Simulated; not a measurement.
# C2H6INSi: one molecule under many settings, part 2 of 2

Gaussian basis; the settings change from run to run.

## 7. SPW92/ANO-RCC-VTZP

Options: atoms shaken by 0.03 Å, high accuracy.

Input file in.yaml:

```yaml
crystal:
  periodic: [false, false, false]
  atoms:
    - {symbol: C, position_ang: [-0.262702, 1.517437, -0.426955]}
    - {symbol: Si, position_ang: [0.181956, 0.219528, 0.772497]}
    - {symbol: I, position_ang: [-1.536703, 0.028567, 2.592670]}
    - {symbol: C, position_ang: [0.333320, -1.438828, 0.008674]}
    - {symbol: N, position_ang: [0.210354, -1.576464, -1.263390]}
    - {symbol: H, position_ang: [-1.250267, 1.241970, -0.942010]}
    - {symbol: H, position_ang: [0.478473, 1.586734, -1.248185]}
    - {symbol: H, position_ang: [-0.417379, 2.505121, -0.009923]}
    - {symbol: H, position_ang: [1.434007, 0.603029, 1.479220]}
    - {symbol: H, position_ang: [0.559272, -2.297640, 0.648597]}
    - {symbol: H, position_ang: [0.305368, -2.481080, -1.545824]}
basis:
  gaussian: {orbitals: ANO-RCC-VTZP}
hamiltonian: {xc: {name: SPW92}}
accuracy: high
output: {forces: true}
```

Started as:

```console
> dft run in.yaml --threads 4 --pin off --events-out ev --progress --plain --max-ram 10444MiB
```

Standard output (excerpt; [...] marks lines left out):

```text
Functional definition: SPW92
  name "SPW92"
  cite "Dirac, Proc. Camb. Phil. Soc. 26, 376 (1930) doi:10.1017/S0305004100016108"
  cite "Slater, Phys. Rev. 81, 385 (1951) doi:10.1103/PhysRev.81.385"
  cite "Perdew & Wang, Phys. Rev. B 45, 13244 (1992) doi:10.1103/PhysRevB.45.13244"
[...]
5133 factors; integrals over basis functions are off by at most 5.2e-9 eV
[...]
mean field -204943.76684194 eV, -7531.5445155669 hartree, gradient 8.5e-8 eV, S^2 0.000000; 0 other end points of the search recorded, 0 dependent functions left out
[...]
reference -204943.76684966 eV, -7531.5445158505 hartree; 46, 46 occupied and 230, 230 virtual orbitals, 5133 factors
Total energy: -204943.76684966 eV, -7531.5445158505 hartree
Relativity: scalar
Atom 0 at    -0.262702     1.517437    -0.426955 Å, force    -1.368046    -0.486103    -1.460623 eV/Å
Atom 1 at     0.181956     0.219528     0.772497 Å, force    -0.358628     0.791104     0.806071 eV/Å
Atom 2 at    -1.536703     0.028567     2.592670 Å, force     0.446616    -0.004321    -0.530365 eV/Å
Atom 3 at     0.333320    -1.438828     0.008674 Å, force     0.025323    -0.583526    -1.366582 eV/Å
Atom 4 at     0.210354    -1.576464    -1.263390 Å, force    -0.496886     4.120943     2.021802 eV/Å
Atom 5 at    -1.250267     1.241970    -0.942010 Å, force     1.042129     0.188253     0.551816 eV/Å
Atom 6 at     0.478473     1.586734    -1.248185 Å, force    -0.017542    -0.092354     0.236926 eV/Å
Atom 7 at    -0.417379     2.505121    -0.009923 Å, force     0.074372     0.408361     0.398760 eV/Å
Atom 8 at     1.434007     0.603029     1.479220 Å, force     0.150431    -0.150660     0.148603 eV/Å
Atom 9 at     0.559272    -2.297640     0.648597 Å, force     0.025107    -0.384314     0.372766 eV/Å
Atom 10 at     0.305368    -2.481080    -1.545824 Å, force     0.477124    -3.807383    -1.179175 eV/Å
Dipole moment:     0.240074    -0.139391    -0.180617 e Å
```

Wall time 3.9 min (4 threads of Intel Xeon at 2.80GHz, shared host); peak memory 2.8 GiB.

Largest force 4.617 eV/Å, dipole 1.59 D.

## 8. SPW92/def2-TZVPP

Set apart from the defaults: charge +1, multiplicity 2, coordinates scaled by 0.92, a point charge of 1.00 e beside it.

Input file in.yaml:

```yaml
crystal:
  periodic: [false, false, false]
  atoms:
    - {symbol: C, position_ang: [-0.271230, 1.410118, -0.421098]}
    - {symbol: Si, position_ang: [0.173657, 0.233539, 0.728167]}
    - {symbol: I, position_ang: [-1.406050, 0.023943, 2.329169]}
    - {symbol: C, position_ang: [0.322217, -1.334993, 0.002046]}
    - {symbol: N, position_ang: [0.191277, -1.415598, -1.155372]}
    - {symbol: H, position_ang: [-1.136011, 1.153662, -0.861357]}
    - {symbol: H, position_ang: [0.437654, 1.465002, -1.132143]}
    - {symbol: H, position_ang: [-0.375967, 2.310521, 0.010289]}
    - {symbol: H, position_ang: [1.331404, 0.540665, 1.386604]}
    - {symbol: H, position_ang: [0.508167, -2.137641, 0.589886]}
    - {symbol: H, position_ang: [0.284959, -2.301656, -1.457331]}
basis:
  gaussian: {orbitals: def2-TZVPP, point_charges: [{charge: 1.00, position_ang: [5.778, 0.753, 0.617]}]}
total_charge: 1
magnetization: {spin_polarized: true, initial_magnetization: 1}
hamiltonian: {xc: {name: SPW92}}
output: {forces: true}
```

Launched as before.

Standard output (excerpt; [...] marks lines left out):

```text
Functional definition: SPW92
  name "SPW92"
  cite "Dirac, Proc. Camb. Phil. Soc. 26, 376 (1930) doi:10.1017/S0305004100016108"
  cite "Slater, Phys. Rev. 81, 385 (1951) doi:10.1103/PhysRev.81.385"
  cite "Perdew & Wang, Phys. Rev. B 45, 13244 (1992) doi:10.1103/PhysRevB.45.13244"
[...]
1524 factors; their error is unknown
[...]
mean field -19554.22641347 eV, -718.6045663643 hartree, gradient 2.7e-6 eV, S^2 0.751185; 5 other end points of the search recorded, 0 dependent functions left out
[...]
reference -19554.22645182 eV, -718.6045677738 hartree; 32, 31 occupied and 237, 238 virtual orbitals, 1524 factors
Total energy: -19554.22645182 eV, -718.6045677738 hartree
Atom 0 at    -0.271230     1.410118    -0.421098 Å, force     0.404965    -0.809336     0.583643 eV/Å
Atom 1 at     0.173657     0.233539     0.728167 Å, force    -0.588126     2.240367     1.007386 eV/Å
Atom 2 at    -1.406050     0.023943     2.329169 Å, force    -1.993927    -0.412601     2.106751 eV/Å
Atom 3 at     0.322217    -1.334993     0.002046 Å, force     0.403492     0.334805     3.260767 eV/Å
Atom 4 at     0.191277    -1.415598    -1.155372 Å, force    -1.081427     2.776562    -4.568086 eV/Å
Atom 5 at    -1.136011     1.153662    -0.861357 Å, force    -3.569729    -0.913103    -1.882370 eV/Å
Atom 6 at     0.437654     1.465002    -1.132143 Å, force     2.790717     0.368088    -2.984182 eV/Å
Atom 7 at    -0.375967     2.310521     0.010289 Å, force    -0.453466     3.688232     1.683619 eV/Å
Atom 8 at     1.331404     0.540665     1.386604 Å, force     2.671345     0.275588     1.430275 eV/Å
Atom 9 at     0.508167    -2.137641     0.589886 Å, force     0.788861    -3.161617     2.479013 eV/Å
Atom 10 at     0.284959    -2.301656    -1.457331 Å, force     0.329971    -4.454959    -3.131995 eV/Å
Dipole moment:     0.284691    -0.550742    -0.671891 e Å
```

Wall time 6.5 s (4 threads of Intel Xeon at 2.80GHz, shared host); peak memory 0.56 GiB.

Largest force 5.456 eV/Å, ⟨S²⟩ 0.751.

## 9. wB97M-V/def2-TZVP

Options: atoms shaken by 0.08 Å.

Input file in.yaml:

```yaml
crystal:
  periodic: [false, false, false]
  atoms:
    - {symbol: C, position_ang: [-0.274831, 1.615059, -0.373166]}
    - {symbol: Si, position_ang: [0.122736, 0.304760, 0.633682]}
    - {symbol: I, position_ang: [-1.476705, -0.096887, 2.477155]}
    - {symbol: C, position_ang: [0.237842, -1.374919, -0.020491]}
    - {symbol: N, position_ang: [0.150754, -1.433844, -1.208447]}
    - {symbol: H, position_ang: [-1.203725, 1.342100, -0.954530]}
    - {symbol: H, position_ang: [0.519087, 1.562466, -1.239653]}
    - {symbol: H, position_ang: [-0.378563, 2.562651, 0.101070]}
    - {symbol: H, position_ang: [1.529033, 0.614555, 1.635136]}
    - {symbol: H, position_ang: [0.617490, -2.260191, 0.714429]}
    - {symbol: H, position_ang: [0.269395, -2.270850, -1.551283]}
basis:
  gaussian: {orbitals: def2-TZVP}
hamiltonian: {xc: {name: wB97M-V}}
```

Launched as before.

Standard output (excerpt; [...] marks lines left out):

```text
Functional definition: wB97M-V
  name "wB97M-V"
  cite "Mardirossian & Head-Gordon, J. Chem. Phys. 144, 214110 (2016) doi:10.1063/1.4952647"
  cite "Becke, J. Chem. Phys. 107, 8554 (1997) doi:10.1063/1.475007"
  cite "Vydrov & Van Voorhis, J. Chem. Phys. 133, 244103 (2010) doi:10.1063/1.3521275"
  # Of w^i u^j: cxij and so on, Table III.
[...]
  gx(w, u) = 1 - cx + cx01*u + cx10*w
  gss(w, u) = css00 + css04*u^4 + css10*w + css20*w^2 + css43*w^4*u^3
  gos(w, u) = cos00 + cos10*w + (cos20 + cos21*u)*w^2 + (cos60 + cos61*u)*w^6
[...]
      + integral(e_c_pw_mod_opposite_spin*gos(b97_w_opposite, b97_u_opposite)) + vv10(b, c)
1420 factors; their error is unknown
357 factors; integrals over basis functions are off by at most 2.3e-5 eV
[...]
mean field -19638.36222355 eV, -721.6965003554 hartree, gradient 3.4e-5 eV, S^2 0.000000; 0 other end points of the search recorded, 0 dependent functions left out
reference -19638.36227468 eV, -721.6965022346 hartree; 32, 32 occupied and 184, 184 virtual orbitals, 1420 factors
Total energy: -19638.36227468 eV, -721.6965022346 hartree
```

Run time: 6.5 s. Hardware: 4 threads of Intel Xeon at 2.80GHz, shared host; peak memory 0.63 GiB.

## 10. wB97X/def2-SVPD

Set apart from the defaults: charge -1, multiplicity 2, atoms shaken by 0.03 Å.

Input file in.yaml:

```yaml
crystal:
  periodic: [false, false, false]
  atoms:
    - {symbol: C, position_ang: [-0.284817, 1.510090, -0.454635]}
    - {symbol: Si, position_ang: [0.233269, 0.261667, 0.771565]}
    - {symbol: I, position_ang: [-1.554436, 0.032577, 2.465556]}
    - {symbol: C, position_ang: [0.322819, -1.423834, 0.007612]}
    - {symbol: N, position_ang: [0.234681, -1.538710, -1.298737]}
    - {symbol: H, position_ang: [-1.222085, 1.306860, -0.991059]}
    - {symbol: H, position_ang: [0.499458, 1.566801, -1.260699]}
    - {symbol: H, position_ang: [-0.399718, 2.484977, 0.045344]}
    - {symbol: H, position_ang: [1.429099, 0.551875, 1.477136]}
    - {symbol: H, position_ang: [0.592499, -2.300318, 0.657411]}
    - {symbol: H, position_ang: [0.345649, -2.465969, -1.579191]}
basis:
  gaussian: {orbitals: def2-SVPD}
total_charge: -1
magnetization: {spin_polarized: true, initial_magnetization: 1}
hamiltonian: {xc: {name: wB97X}}
output: {forces: true}
```

The command is unchanged.

Standard output (excerpt; [...] marks lines left out):

```text
Functional definition: wB97X
  name "wB97X"
  cite "Chai & Head-Gordon, J. Chem. Phys. 128, 084106 (2008) doi:10.1063/1.2834918"
  cite "Becke, J. Chem. Phys. 107, 8554 (1997) doi:10.1063/1.475007"
[...]
  # The coefficients of nought are those of the uniform gas.
[...]
      + exact_x_lr(omega)
[...]
      + integral(e_c_pw_opposite_spin*poly(b97_u_opposite, 1, cos1, cos2, cos3, cos4))
1745 factors; integrals over basis functions are off by at most 1.1e-3 eV
617 factors; integrals over basis functions are off by at most 2.6e-5 eV
[...]
mean field -19635.84750296 eV, -721.6040860785 hartree, gradient 4.3e-5 eV, S^2 0.756650; 2 other end points of the search recorded, 0 dependent functions left out
[...]
reference -19635.84745831 eV, -721.6040844373 hartree; 33, 32 occupied and 134, 135 virtual orbitals, 1745 factors
Total energy: -19635.84745831 eV, -721.6040844373 hartree
[...]
Atom 1 at     0.233269     0.261667     0.771565 Å, force    -0.363663    -3.245945    -1.886609 eV/Å
Atom 2 at    -1.554436     0.032577     2.465556 Å, force    -1.007554     0.275823     1.303132 eV/Å
Atom 3 at     0.322819    -1.423834     0.007612 Å, force     0.819504     1.032060     2.320724 eV/Å
Atom 4 at     0.234681    -1.538710    -1.298737 Å, force    -0.599396     1.636869    -1.613483 eV/Å
Atom 5 at    -1.222085     1.306860    -0.991059 Å, force    -0.031006    -0.351670     0.255474 eV/Å
Atom 6 at     0.499458     1.566801    -1.260699 Å, force    -0.430938     0.090469     0.617113 eV/Å
Atom 7 at    -0.399718     2.484977     0.045344 Å, force     0.109953     0.165629    -0.207670 eV/Å
Atom 8 at     1.429099     0.551875     1.477136 Å, force     1.101322     0.906082     1.167709 eV/Å
Atom 9 at     0.592499    -2.300318     0.657411 Å, force    -0.183585     0.324343    -0.175307 eV/Å
Atom 10 at     0.345649    -2.465969    -1.579191 Å, force     0.186841    -2.075417    -0.677603 eV/Å
Dipole moment:    -0.362944     0.546861     0.849528 e Å
```

Run time: 16 s. Hardware: 4 threads of Intel Xeon at 2.80GHz, shared host; peak memory 1.1 GiB.

Largest force 3.772 eV/Å, ⟨S²⟩ 0.757.

## 11. The runs in one table

```
               level  charge  multiplicity               geometry  functions  energy (eV)     time
      CCSD(T)/STO-3G       0             1                 shaken         57  -197787.656   0.75 s
     wB97/def2-mTZVP       0             1                 shaken        133   -19639.853    3.6 s
  PBE-QIDH/def2-SVPD       0             1                relaxed        167   -19617.277     11 s
  PBE0-DH/def2-TZVPP       0             1                relaxed        269   -19634.067    6.5 s
wB97X-V/x2c-TZVPPall       1             2  relaxed, point charge        279  -205169.644     67 s
  SPW92/ANO-RCC-VTZP       0             1                 shaken        276  -204943.767  3.9 min
    SPW92/def2-TZVPP       1             2   scaled, point charge        269   -19554.226    6.5 s
   wB97M-V/def2-TZVP       0             1                 shaken        216   -19638.362    6.5 s
     wB97X/def2-SVPD      -1             2                 shaken        167   -19635.847     16 s
```

## 12. Summary of results

What follows sums up all 2 parts.

| quantity | value |
| --- | --- |
| runs | 9 |
| quickest | CCSD(T)/STO-3G, 0.75 s |
| slowest | SPW92/ANO-RCC-VTZP, 3.9 min |
| spread of total energies, same state and geometry | 16.8 eV |

In words: SPW92/ANO-RCC-VTZP took 315 times as long as CCSD(T)/STO-3G. The jobs differ in tasks and options as well as level. 
